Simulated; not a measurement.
# BFGeH4O: one molecule under many settings

Aim: run BFGeH4O under a spread of inputs, and see what each costs and gives.

Program: an electronic-structure code, Gaussian basis. Level of theory: the settings change from run to run. These are calculated values, not measurements.

## Step 1: The geometry

The geometry comes from an earlier relaxation with PBE0-D4 in a triple-zeta def2 set; it is a stationary point, not always the lowest conformer.

SMILES `FB[O][GeH3]`, 8 atoms, charge 0, spin multiplicity 1.

Atoms are counted from 1 here; the program's logs count them from 0.

Bond lengths: F1–B2 1.328 Å, B2–O3 1.337 Å, B2–H5 1.202 Å, O3–Ge4 1.794 Å, Ge4–H6 1.535 Å, Ge4–H7 1.532 Å, Ge4–H8 1.532 Å. Angles: F1–B2–O3 118.4°, F1–B2–H5 117.9°, O3–B2–H5 123.7°, B2–O3–Ge4 127.1°, O3–Ge4–H6 108.4°, O3–Ge4–H7 105.8°, O3–Ge4–H8 105.8°, H6–Ge4–H7 112.2°, H6–Ge4–H8 112.2°, H7–Ge4–H8 112.1°.

## Step 2: CCSD(T)/cc-pVDZ

This run has charge +1, multiplicity 2, restricted open-shell orbitals, atoms shaken by 0.08 Å, 2 DIIS vectors.

The input, in.yaml:

```yaml
crystal:
  periodic: [false, false, false]
  atoms:
    - {symbol: F, position_ang: [2.390482, -0.629533, -1.272064]}
    - {symbol: B, position_ang: [1.458271, -0.081248, -0.554455]}
    - {symbol: O, position_ang: [0.216245, -0.680656, -0.409629]}
    - {symbol: Ge, position_ang: [-1.194604, -0.145906, 0.428290]}
    - {symbol: H, position_ang: [1.598902, 1.096762, -0.213327]}
    - {symbol: H, position_ang: [-0.841995, 1.507791, 0.898156]}
    - {symbol: H, position_ang: [-1.632400, -1.193765, 1.552724]}
    - {symbol: H, position_ang: [-2.334987, -0.034288, -0.756635]}
basis:
  gaussian: {orbitals: cc-pVDZ}
total_charge: 1
magnetization: {spin_polarized: false, initial_magnetization: 1}
hamiltonian: {xc: {name: HF}}
correlation: {method: ccsd_t, diis_vectors: 2}
```

On the command line:

```sh
> dft run in.yaml --threads 2 --pin off --events-out ev --progress --plain --max-ram 4352MiB
```

Log (excerpt; [...] marks lines left out):

```text
Functional definition: HF
  name "HF"
  cite "Fock, Z. Phys. 61, 126 (1930) doi:10.1007/BF01340294"
  parent pbe
[...]
885 factors; integrals over basis functions are off by at most 1.0e-3 eV
[...]
mean field -61942.55074834 eV, -2276.3467538325 hartree, gradient 2.3e-6 eV, S^2 0.750000; 10 other end points of the search recorded, 0 dependent functions left out
[...]
determinant -61942.55074834 eV, -2276.3467538325 hartree, with singles and doubles -61958.72957970 eV, -2276.9413149188 hartree
determinant -61942.54615921 eV, -2276.3465851852 hartree, with singles and doubles -61958.63607074 eV, -2276.9378785279 hartree
determinant -61942.35362032 eV, -2276.3395095116 hartree, with singles and doubles -61958.65630772 eV, -2276.9386222231 hartree
determinant -61942.29809176 eV, -2276.3374688746 hartree, with singles and doubles -61958.50876821 eV, -2276.9332002462 hartree
determinant -61942.22622779 eV, -2276.3348279224 hartree, with singles and doubles -61958.76867174 eV, -2276.9427515247 hartree
determinant -61942.17922132 eV, -2276.3331004666 hartree, with singles and doubles -61958.80481042 eV, -2276.9440795968 hartree
determinant -61942.55074834 eV, -2276.3467538325 hartree, with singles and doubles -61958.81501799 eV, -2276.9444547178 hartree
determinant -61942.54615921 eV, -2276.3465851852 hartree, with singles and doubles -61958.80469159 eV, -2276.9440752296 hartree
determinant -61942.35362032 eV, -2276.3395095116 hartree, with singles and doubles -61958.79170246 eV, -2276.9435978882 hartree
determinant -61942.29809176 eV, -2276.3374688746 hartree, with singles and doubles -61958.48385492 eV, -2276.9322846994 hartree
determinant -61942.22622779 eV, -2276.3348279224 hartree, with singles and doubles -61958.83011033 eV, -2276.9450093513 hartree
determinant -61942.17922132 eV, -2276.3331004666 hartree, with singles and doubles -61958.82317361 eV, -2276.9447544316 hartree
12 core orbitals not correlated: weight in the atoms' cores, before any rotation towards them, 1.000 or more for the frozen orbitals, at most 0.000 for the correlated occupied ones
reference -61942.17922132 eV, -2276.3331004666 hartree; 17, 16 occupied and 60, 61 virtual orbitals, 885 factors
second order -15.63726102 eV of doubles, -0.21146841 eV of singles
cycle   1  -15.90379378 eV  change   -5.7e-1 eV  update   1.1e-1
[...]
cycle  35  -16.64392939 eV  change    1.1e-5 eV  update   3.4e-5
perturbative correction -0.48210556 eV, -0.0177170524 hartree
WARN: these amplitudes may be one of several solutions (largest doubles amplitude 0.05, level shift 1.49 eV)
Total energy: -61959.30525627 eV, -2276.9624706425 hartree
```

Wall time 2.9 min (2 threads of Arm Neoverse V2, shared host); peak memory 0.71 GiB.

T1 0.033. The log holds a warning on this run.

## Step 3: wB97X/def2-SVP

This run has atoms shaken by 0.03 Å.

The input, in.yaml:

```yaml
crystal:
  periodic: [false, false, false]
  atoms:
    - {symbol: F, position_ang: [2.442112, -0.567304, -1.205964]}
    - {symbol: B, position_ang: [1.443361, -0.008584, -0.558646]}
    - {symbol: O, position_ang: [0.269241, -0.645183, -0.424233]}
    - {symbol: Ge, position_ang: [-1.197174, -0.075008, 0.417286]}
    - {symbol: H, position_ang: [1.677025, 1.064708, -0.143422]}
    - {symbol: H, position_ang: [-0.863091, 1.399504, 0.939572]}
    - {symbol: H, position_ang: [-1.455950, -1.088302, 1.531298]}
    - {symbol: H, position_ang: [-2.342865, -0.027674, -0.632424]}
basis:
  gaussian: {orbitals: def2-SVP}
hamiltonian: {xc: {name: wB97X}}
output: {forces: true}
```

Same command.

Log (excerpt; [...] marks lines left out):

```text
Functional definition: wB97X
  name "wB97X"
  cite "Chai & Head-Gordon, J. Chem. Phys. 128, 084106 (2008) doi:10.1063/1.2834918"
  cite "Becke, J. Chem. Phys. 107, 8554 (1997) doi:10.1063/1.475007"
[...]
  # The coefficients of nought are those of the uniform gas.
[...]
      + exact_x_lr(omega)
[...]
      + integral(e_c_pw_opposite_spin*poly(b97_u_opposite, 1, cos1, cos2, cos3, cos4))
916 factors; integrals over basis functions are off by at most 1.4e-3 eV
249 factors; integrals over basis functions are off by at most 1.0e-5 eV
[...]
mean field -62015.23660004 eV, -2279.0179096143 hartree, gradient 2.0e-5 eV, S^2 0.000000; 0 other end points of the search recorded, 0 dependent functions left out
[...]
reference -62015.23657086 eV, -2279.0179085420 hartree; 29, 29 occupied and 65, 65 virtual orbitals, 916 factors
Total energy: -62015.23657086 eV, -2279.0179085420 hartree
Atom 0 at     2.442112    -0.567304    -1.205964 Å, force     0.410913    -0.691914    -0.460545 eV/Å
Atom 1 at     1.443361    -0.008584    -0.558646 Å, force    -0.454554    -0.250635    -0.037752 eV/Å
Atom 2 at     0.269241    -0.645183    -0.424233 Å, force     0.387715    -0.185996    -0.236168 eV/Å
Atom 3 at    -1.197174    -0.075008     0.417286 Å, force    -0.269968     1.117180     0.100340 eV/Å
Atom 4 at     1.677025     1.064708    -0.143422 Å, force    -0.067159     0.979689     0.519835 eV/Å
Atom 5 at    -0.863091     1.399504     0.939572 Å, force    -0.278488    -0.945497    -0.210993 eV/Å
Atom 6 at    -1.455950    -1.088302     1.531298 Å, force    -0.041358     0.047948     0.044112 eV/Å
Atom 7 at    -2.342865    -0.027674    -0.632424 Å, force     0.312901    -0.070774     0.281172 eV/Å
Dipole moment:    -0.476690     0.178728     0.288479 e Å
```

Wall time 3.9 s (2 threads of Arm Neoverse V2, shared host).

Largest force 1.154 eV/Å, dipole 2.81 D.

## Step 4: PBEsol/def2-SVP

This run has D3(BJ) with three-body dispersion, high accuracy.

The input, in.yaml:

```yaml
crystal:
  periodic: [false, false, false]
  atoms:
    - {symbol: F, position_ang: [2.430632, -0.608188, -1.252745]}
    - {symbol: B, position_ang: [1.456453, -0.009546, -0.577032]}
    - {symbol: O, position_ang: [0.291770, -0.651038, -0.436441]}
    - {symbol: Ge, position_ang: [-1.167964, -0.066565, 0.427699]}
    - {symbol: H, position_ang: [1.675117, 1.082287, -0.125475]}
    - {symbol: H, position_ang: [-0.871355, 1.330670, 0.989412]}
    - {symbol: H, position_ang: [-1.434252, -1.090459, 1.535217]}
    - {symbol: H, position_ang: [-2.288303, -0.044362, -0.616335]}
basis:
  gaussian: {orbitals: def2-SVP}
hamiltonian: {xc: {name: PBEsol}, dispersion: d3bjatm}
accuracy: high
output: {forces: true}
```

Launched as before.

Log (excerpt; [...] marks lines left out):

```text
Functional definition: PBEsol
  name "PBEsol"
  cite "Perdew et al., Phys. Rev. Lett. 100, 136406 (2008) doi:10.1103/PhysRevLett.100.136406"
  cite "Perdew, Burke & Ernzerhof, Phys. Rev. Lett. 77, 3865 (1996) doi:10.1103/PhysRevLett.77.3865"
  parent pbesol
[...]
2044 factors; integrals over basis functions are off by at most 5.2e-9 eV
[...]
mean field -61941.33487234 eV, -2276.3020712136 hartree, gradient 2.2e-8 eV, S^2 0.000000; 0 other end points of the search recorded, 0 dependent functions left out
[...]
reference -61941.33487580 eV, -2276.3020713407 hartree; 29, 29 occupied and 65, 65 virtual orbitals, 2044 factors
Total energy: -61941.38314571 eV, -2276.3038452274 hartree
Atom 0 at     2.430632    -0.608188    -1.252745 Å, force     0.145230    -0.151993    -0.132910 eV/Å
Atom 1 at     1.456453    -0.009546    -0.577032 Å, force     0.159159    -0.117724    -0.118662 eV/Å
Atom 2 at     0.291770    -0.651038    -0.436441 Å, force    -0.118928    -0.380380    -0.140596 eV/Å
Atom 3 at    -1.167964    -0.066565     0.427699 Å, force    -0.123283     0.070220     0.082753 eV/Å
Atom 4 at     1.675117     1.082287    -0.125475 Å, force     0.076575     0.521822     0.226300 eV/Å
Atom 5 at    -0.871355     1.330670     0.989412 Å, force     0.034578     0.192815     0.080183 eV/Å
Atom 6 at    -1.434252    -1.090459     1.535217 Å, force    -0.033452    -0.132574     0.135723 eV/Å
Atom 7 at    -2.288303    -0.044362    -0.616335 Å, force    -0.139878    -0.002188    -0.132791 eV/Å
Dipole moment:    -0.460707     0.187676     0.273662 e Å
```

Wall time 4 s (2 threads of Arm Neoverse V2, shared host).

Largest force 0.574 eV/Å, dipole 2.73 D.

## Step 5: HSE06/cc-pVDZ

Options: charge -1, multiplicity 2, the search for lower states set to off.

Edit in.yaml of step 4 so:

```diff
@@ -12,5 +12,6 @@
 basis:
-  gaussian: {orbitals: def2-SVP}
-hamiltonian: {xc: {name: PBEsol}, dispersion: d3bjatm}
-accuracy: high
-output: {forces: true}
+  gaussian: {orbitals: cc-pVDZ}
+total_charge: -1
+magnetization: {spin_polarized: true, initial_magnetization: 1}
+hamiltonian: {xc: {name: HSE06}}
+scf: {lower_state_search: off}
```

Same command.

Log (excerpt; [...] marks lines left out):

```text
Functional definition: HSE06
  name "HSE06"
  cite "Heyd, Scuseria & Ernzerhof, J. Chem. Phys. 118, 8207 (2003) doi:10.1063/1.1564060"
  cite "Krukau, Vydrov, Izmaylov & Scuseria, J. Chem. Phys. 125, 224106 (2006) doi:10.1063/1.2404663"
  cite "Heyd & Scuseria, J. Chem. Phys. 120, 7274 (2004) doi:10.1063/1.1668634"
  cite "Ernzerhof & Perdew, J. Chem. Phys. 109, 3313 (1998) doi:10.1063/1.476928"
  cite "Perdew, Burke & Ernzerhof, Phys. Rev. Lett. 77, 3865 (1996) doi:10.1103/PhysRevLett.77.3865"
  parent pbe
[...]
  # The whole range is PBE's own exchange, as in plane waves. The composition of these papers is wPBEh.
[...]
885 factors; integrals over basis functions are off by at most 8.4e-4 eV
76 factors; integrals over basis functions are off by at most 4.5e-7 eV
[...]
mean field -62010.73999410 eV, -2278.8526623940 hartree, gradient 5.8e-6 eV, S^2 0.752383; 0 other end points of the search recorded, 0 dependent functions left out
reference -62010.74003380 eV, -2278.8526638528 hartree; 30, 29 occupied and 59, 60 virtual orbitals, 885 factors
Total energy: -62010.74003380 eV, -2278.8526638528 hartree
Checks for a lower state left out: stability, starts, cluster_reference, orbital_swaps, neighbouring_geometries, increment
```

Run time: 2.2 s. Hardware: 2 threads of Arm Neoverse V2, shared host.

⟨S²⟩ 0.752.

[end of part 1 of 2]
